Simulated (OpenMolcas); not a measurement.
**Tc⁴⁺ among point charges: CASSCF and CASPT2 levels and susceptibility**

Aim: the splitting of the states of Tc⁴⁺ in the field of 5 point charges, its lowest levels with spin-orbit coupling and its magnetic susceptibility.

Program: OpenMolcas 26.06. Level of theory: state-averaged CASSCF and CASPT2, spin-orbit coupling by RASSI with atomic mean-field integrals. These are calculated values, not measurements, unless marked.

## 1. The system

| Item | Value |
| --- | --- |
| Species | Tc⁴⁺ (technetium, Z = 43, 39 electrons) |
| Basis | ANO-RCC-VDZP [6s5p3d1f], 43 functions |
| Scalar Hamiltonian | DKH2, point nucleus |
| Inactive shells | 1s 2s 2p 3s 3p 3d 4s 4p |
| Active space | 3 electrons in 5 orbitals (4d) |
| Some configurations of this space | 4d³ |
| Orbitals | optimised for each spin and parity, averaged over all roots |

The outer shells:

4d3
```
4d [↑ ][↑ ][↑ ][  ][  ]
```

The ion sits among 5 point charges of -1.3 e arranged as a square pyramid (C4v), 2.16 Å from the ion, with the axial distance 2.268 Å.

Each step is its own input file, run in one work folder so that later steps find the files of earlier ones. Labels, J, g values, rates, χT and fits are worked out afterwards by a script from the matrices that RASSI stores.

## 2. One- and two-electron integrals

Contents of a.inp:

```
&GATEWAY
Coord
1

Tc 0.0 0.0 0.0
Basis=ANO-RCC-VDZP
Group=NoSym
NoMove
AngMom=0.0 0.0 0.0
AMFI
XField
5 Angstrom 0
2.160000 0.000000 0.000000 -1.300000
0.000000 2.160000 0.000000 -1.300000
-2.160000 0.000000 0.000000 -1.300000
0.000000 -2.160000 0.000000 -1.300000
0.000000 0.000000 2.268000 -1.300000
&SEWARD
```

Command:

```console
$ OMP_NUM_THREADS=1 MOLCAS_MEM=1689 MOLCAS_PROJECT=a pymolcas a.inp > a.log
```

Output:

```text
Basis set label: TC.ANO-RCC...6S5P3D1F.

      Electronic valence basis set:
      ------------------
      Associated Effective Charge  43.000000 au
      Associated Actual Charge     43.000000 au
      Nuclear Model: Point charge

      Shell  nPrim  nBasis  Cartesian Spherical Contaminant
         s      21       6        X
         p      18       5        X
         d      13       3                 X
         f       6       1                 X
                  Relativistic Douglas-Kroll-Hess integrals:
                    - DKH order of Hamiltonian: 2
                    - DKH order of Properties : 0
                  Atomic mean-field integrals
```

## 3. CASSCF: quartets, 10 roots

Contents of a.inp:

```
&RASSCF
FileOrb=start.orb
Symmetry=1
Spin=4
nActEl=3 0 0
Inactive=18
Ras2=5
CIRoot=10 10 1
SDav=10
CIMx=300
Iter=120 100
PrWF=0.3
OrbListing=Nothing
MaxOrb=0
>>> COPY $Project.JobIph JOB001
```

start.orb holds the contracted functions of the basis, ordered by shell, or the orbitals of the step before.

Output, cut to the lines that bear on the results:

```text
[...]
      Number of active orbitals                  5
[...]
      Spin quantum number                      1.5
[...]
      Active orbitals                            5
[...]
      Number of CSFs                            10
      Number of root(s) required                10
[...]
      Convergence after  7 iterations
[...]
      Natural orbitals and occupation numbers for root  1
      sym 1:   1.000000   1.000000   0.000000   1.000000   0.000000
      Natural orbitals and occupation numbers for root  2
      sym 1:   0.886681   0.113319   0.113319   1.000000   0.886681
      Natural orbitals and occupation numbers for root  3
      sym 1:   0.886681   0.113319   1.000000   0.886681   0.113319
::    RASSCF root number  1 Total energy:  -4285.49468726
::    RASSCF root number  2 Total energy:  -4285.48843801
::    RASSCF root number  3 Total energy:  -4285.48843801
[...]
::    RASSCF root number  7 Total energy:  -4285.47022767
::    RASSCF root number  8 Total energy:  -4285.42548638
::    RASSCF root number  9 Total energy:  -4285.40318893
::    RASSCF root number 10 Total energy:  -4285.40318893
```

## 4. CASSCF: doublets, 40 roots

Contents of a.inp:

```
&RASSCF
FileOrb=start.orb
Symmetry=1
Spin=2
nActEl=3 0 0
Inactive=18
Ras2=5
CIRoot=40 40 1
SDav=40
CIMx=300
Iter=120 100
PrWF=0.3
OrbListing=Nothing
MaxOrb=0
>>> COPY $Project.JobIph JOB002
```

Output, cut to the lines that bear on the results:

```text
[...]
      Number of active orbitals                  5
[...]
      Spin quantum number                      0.5
[...]
      Active orbitals                            5
[...]
      Number of CSFs                            40
      Number of root(s) required                40
[...]
      Convergence after  7 iterations
[...]
      Natural orbitals and occupation numbers for root  1
      sym 1:   0.929155   0.320286   0.727609   0.929155   0.093796
      Natural orbitals and occupation numbers for root  2
      sym 1:   0.438040   0.101032   0.851881   1.373814   0.235233
      Natural orbitals and occupation numbers for root  3
      sym 1:   0.438040   1.373814   0.235233   0.851881   0.101032
::    RASSCF root number  1 Total energy:  -4285.42457495
::    RASSCF root number  2 Total energy:  -4285.42406023
::    RASSCF root number  3 Total energy:  -4285.42406023
[...]
::    RASSCF root number 27 Total energy:  -4285.36252130
::    RASSCF root number 28 Total energy:  -4285.36045905
::    RASSCF root number 29 Total energy:  -4285.33336455
::    RASSCF root number 30 Total energy:  -4285.32825887
```

## 5. State interaction with spin-orbit coupling

Contents of a.inp:

```
&RASSI
NrOfJobIphs=2 10 40
1 2 3 4 5 6 7 8 9 10
1 2 3 4 5 6 7 8 9 10 11 12 13 14 15 16 17 18 19 20 21 22 23 24 25 26 27
28 29 30 31 32 33 34 35 36 37 38 39 40
IphNames
JOB001
JOB002
EJob
SpinOrbit
DIPRint=1.0
SOCoupling=1000.0
Subsets=2
Property=9
'ANGMOM' 1 'ANGMOM' 2 'ANGMOM' 3 'MLTPL  1' 1 'MLTPL  1' 2 'MLTPL  1' 3
'AMFI' 1 'AMFI' 2 'AMFI' 3
SOProperty=3
'ANGMOM' 1 'ANGMOM' 2 'ANGMOM' 3
```

Output:

```text
SPIN-FREE ENERGIES:
  (Shifted by EMIN (a.u.) =      -4285.4946872611)

 SF State       Relative EMIN(au)   Rel lowest level(eV)    D:o, cm**(-1)      L_eff

     1             0.0000000000        0.0000000000              0.0000         3.0
     2             0.0062492496        0.1700507441           1371.5517         3.0
     3             0.0062492496        0.1700507441           1371.5517         3.0
     4             0.0159556295        0.4341747984           3501.8559         2.6
     5             0.0184966978        0.5033207884           4059.5559         3.0
     6             0.0244595900        0.6655793507           5368.2595         3.0
     7             0.0244595900        0.6655793507           5368.2595         3.0
     8             0.0692008777        1.8830518125          15187.8371         1.6
    11             0.0701123068        1.9078530599          15387.8727         4.0
    12             0.0706270357        1.9218595472          15500.8426         3.9
    13             0.0706270357        1.9218595472          15500.8426         3.9
    14             0.0738839902        2.0104857952          16215.6615         4.1
    15             0.0758003397        2.0626323206          16636.2516         4.4
    16             0.0781830386        2.1274688622          17159.1936         4.4
    17             0.0781830386        2.1274688622          17159.1936         4.4
    18             0.0788734451        2.1462557802          17310.7203         4.2
    19             0.0806431509        2.1944119279          17699.1258         4.0
    20             0.0838945113        2.2828859500          18412.7169         4.6
    21             0.0846221549        2.3026861408          18572.4162         3.9
    22             0.0846221549        2.3026861408          18572.4162         3.9
    23             0.0858476118        2.3360325228          18841.3730         4.0
    24             0.0913685841        2.4862658331          20053.0863         3.9
     9             0.0914983322        2.4897964580          20081.5627         1.1
    10             0.0914983322        2.4897964580          20081.5627         1.1
    25             0.0943039683        2.5661417055          20697.3287         3.1
    26             0.0943039683        2.5661417055          20697.3287         3.1
    27             0.1050239173        2.8578463790          23050.0855         3.2
    28             0.1061305012        2.8879580616          23292.9526         1.6
    29             0.1075099567        2.9254949579          23595.7081         4.5
    30             0.1075099567        2.9254949579          23595.7081         4.5
    31             0.1089004509        2.9633322311          23900.8863         3.5
    32             0.1106848246        3.0118875134          24292.5111         3.9
    33             0.1154590686        3.1418013111          25340.3365         3.7
    34             0.1154590686        3.1418013111          25340.3365         3.7
    35             0.1217991880        3.3143247501          26731.8319         4.8
    36             0.1321659629        3.5964190645          29007.0760         4.0
    37             0.1321659629        3.5964190645          29007.0760         4.0
    38             0.1342282116        3.6525357100          29459.6873         3.6
    39             0.1613227086        4.3898145329          35406.2420         3.0
    40             0.1664283943        4.5287473188          36526.8105         3.0
Eigenvalues of complex Hamiltonian:
   -----------------------------------
  (Shifted by EMIN (a.u.) =      -4285.4946872611)

 SO State       Relative EMIN(au)   Rel lowest level(eV)    D:o, cm**(-1)     J-value

     1            -0.0055160859        0.0000000000              0.0000         1.3
     2            -0.0055160859        0.0000000000              0.0000         1.3
     3            -0.0035261054        0.0541501279            436.7502         2.0
     4            -0.0035261054        0.0541501279            436.7502         2.0
     5             0.0012274328        0.1835004922           1480.0313         2.1
     6             0.0012274328        0.1835004922           1480.0313         2.1
     7             0.0062642248        0.3205585849           2585.4794         2.2
     8             0.0062642248        0.3205585849           2585.4794         2.2
     9             0.0064241196        0.3249095416           2620.5722         3.2
    10             0.0064241196        0.3249095416           2620.5722         3.2
    11             0.0086674178        0.3859527973           3112.9192         2.6
    12             0.0086674178        0.3859527973           3112.9192         2.6
    13             0.0125590011        0.4918481735           3967.0231         1.8
    14             0.0125590011        0.4918481735           3967.0231         1.8
    15             0.0145978483        0.5473280325           4414.4983         2.3
    16             0.0145978483        0.5473280325           4414.4983         2.3
    17             0.0162917768        0.5934221729           4786.2726         2.7
    18             0.0162917768        0.5934221729           4786.2726         2.7
    19             0.0185605010        0.6551573033           5284.2000         2.8
    20             0.0185605010        0.6551573033           5284.2000         2.8
    21             0.0251706246        0.8350279305           6734.9545         3.3
    22             0.0251706246        0.8350279305           6734.9545         3.3
    23             0.0254579275        0.8428458423           6798.0102         2.7
    24             0.0254579275        0.8428458423           6798.0102         2.7
    25             0.0271727087        0.8895074157           7174.3611         3.7
    26             0.0271727087        0.8895074157           7174.3611         3.7
    27             0.0277619507        0.9055415061           7303.6848         3.9
    28             0.0277619507        0.9055415061           7303.6848         3.9
    29             0.0660285362        1.9468283461          15702.2296         2.4
    30             0.0660285362        1.9468283461          15702.2296         2.4
    31             0.0660300682        1.9468700315          15702.5658         3.2
    32             0.0660300682        1.9468700315          15702.5658         3.2
    33             0.0674252488        1.9848348303          16008.7725         3.3
    34             0.0674252488        1.9848348303          16008.7725         3.3
    35             0.0676449346        1.9908127869          16056.9880         2.6
    36             0.0676449346        1.9908127869          16056.9880         2.6
    37             0.0709878017        2.0817768327          16790.6625         4.1
    38             0.0709878017        2.0817768327          16790.6625         4.1
    39             0.0715050853        2.0958528370          16904.1931         3.7
    40             0.0715050853        2.0958528370          16904.1931         3.7
    41             0.0734595032        2.1490352593          17333.1383         2.5
Weights of the five most important spin-orbit-free states for each spin-orbit state.

 SO State  Total energy (au)           Spin-free states, spin, and weights
 -------------------------------------------------------------------------------------------------------
    1        -0.005516       1 1.5  0.5686    3 1.5  0.2029    2 1.5  0.2029    5 1.5  0.0071   27 0.5  0.0038
    2        -0.005516       1 1.5  0.5686    2 1.5  0.2029    3 1.5  0.2029    5 1.5  0.0071   27 0.5  0.0038
    3        -0.003526       1 1.5  0.8034    3 1.5  0.0559    2 1.5  0.0559    5 1.5  0.0534    4 1.5  0.0089
    4        -0.003526       1 1.5  0.8034    2 1.5  0.0559    3 1.5  0.0559    5 1.5  0.0534    4 1.5  0.0089
    5         0.001227       2 1.5  0.4219    3 1.5  0.4219    1 1.5  0.1046    7 1.5  0.0174    6 1.5  0.0174
    6         0.001227       2 1.5  0.4219    3 1.5  0.4219    1 1.5  0.1046    7 1.5  0.0174    6 1.5  0.0174
    7         0.006264       2 1.5  0.3097    3 1.5  0.3097    4 1.5  0.2117    1 1.5  0.0758    7 1.5  0.0385
    8         0.006264       3 1.5  0.3097    2 1.5  0.3097    4 1.5  0.2117    1 1.5  0.0758    7 1.5  0.0385
    9         0.006424       2 1.5  0.3229    3 1.5  0.3229    1 1.5  0.2955    4 1.5  0.0184    5 1.5  0.0134
   10         0.006424       3 1.5  0.3229    2 1.5  0.3229    1 1.5  0.2955    4 1.5  0.0184    5 1.5  0.0134
   11         0.008667       3 1.5  0.4465    2 1.5  0.4465    1 1.5  0.0340    7 1.5  0.0200    6 1.5  0.0200
   12         0.008667       3 1.5  0.4465    2 1.5  0.4465    1 1.5  0.0340    7 1.5  0.0200    6 1.5  0.0200
```

These steps took 8.8 s in all on 1 thread of Arm Neoverse V2, shared host.

States without spin-orbit coupling:

```
  state  degeneracy  E (cm-1)  free-ion L (%)
quartet           1         0         F (100)
quartet           2      1372          F (98)
quartet           1      3502          F (77)
quartet           1      4060         F (100)
quartet           2      5368          F (99)
quartet           1     15188          P (77)
doublet           1     15388          G (86)
doublet           2     15501          G (72)
doublet           1     16216          G (83)
doublet           1     16636          G (49)
doublet           2     17159          G (60)
doublet           1     17311          G (77)
doublet           1     17699          G (93)
doublet           1     18413          H (64)
doublet           2     18572          G (41)
doublet           1     18841          H (49)
doublet           1     20053          H (50)
quartet           2     20082          P (97)
doublet           2     20697          P (53)
doublet           1     23050          D (67)
doublet           1     23293          P (86)
doublet           2     23596          H (74)
doublet           1     23901          D (53)
doublet           1     24293          H (53)
```

With spin-orbit coupling:

```tsv
E (cm-1)	Degeneracy	2S+1	g
0.0	2	4	1.12 2.01 2.01
436.8	2	4	0.25 0.25 3.87
1480	2	4	1.33 3.04 3.04
2585	2	4	1.29 3.08 3.08
2621	2	4	1.67 4.77 4.77
3113	2	4	0.40 3.67 3.67
3967	2	4	0.61 0.61 1.96
4414	2	4	0.20 1.28 1.28
4786	2	4	0.30 3.10 3.10
5284	2	4	2.33 2.33 4.79
6735	2	4	3.05 4.48 4.48
6798	2	4	3.84 3.84 5.10
7174	2	4	0.36 4.92 4.92
7304	2	4	1.08 5.72 5.72
15702	2	4	0.01 0.01 5.02
15703	2	2	0.17 0.17 1.37
16009	2	2	1.60 1.60 3.64
16057	2	4	1.07 1.36 1.36
16791	2	2	1.20 3.15 3.15
16904	2	2	0.14 3.52 3.52
17333	2	2	0.07 0.07 4.08
17782	2	2	0.17 0.17 2.96
18473	2	2	2.06 2.64 2.64
18648	2	2	0.17 1.96 1.96
```

The table of states holds 24 of 37 computed; the rest, higher up, is left out. Principal g values are given for doublets only; a zero marks a field direction without first-order Zeeman splitting.

Powder χT (cm³ K/mol): 0.29 at 2 K, 0.29 at 5 K, 0.29 at 10 K, 0.30 at 20 K, 0.31 at 50 K, 0.33 at 100 K, 0.35 at 150 K, 0.38 at 200 K, 0.41 at 250 K, 0.45 at 300 K.

Orbitals of the lowest block (energies include the constant potential of the surroundings):

```csv
shell,space,energy (hartree),mean occupation,⟨r²⟩ (bohr²)
1s,inactive,-777.5331,2.000,0.00155
2s,inactive,-113.9805,2.000,0.0262
2p,inactive,-101.8478,6.000,0.0207
3s,inactive,-21.2409,2.000,0.195
3p,inactive,-17.1397,6.000,0.199
3d,inactive,-10.4814,10.000,0.189
4s,inactive,-3.4134,2.000,1.26
4p,inactive,-2.1496,6.000,1.50
4d,RAS2,,3.000,2.46
```

(Continued in part 2 of 2.)
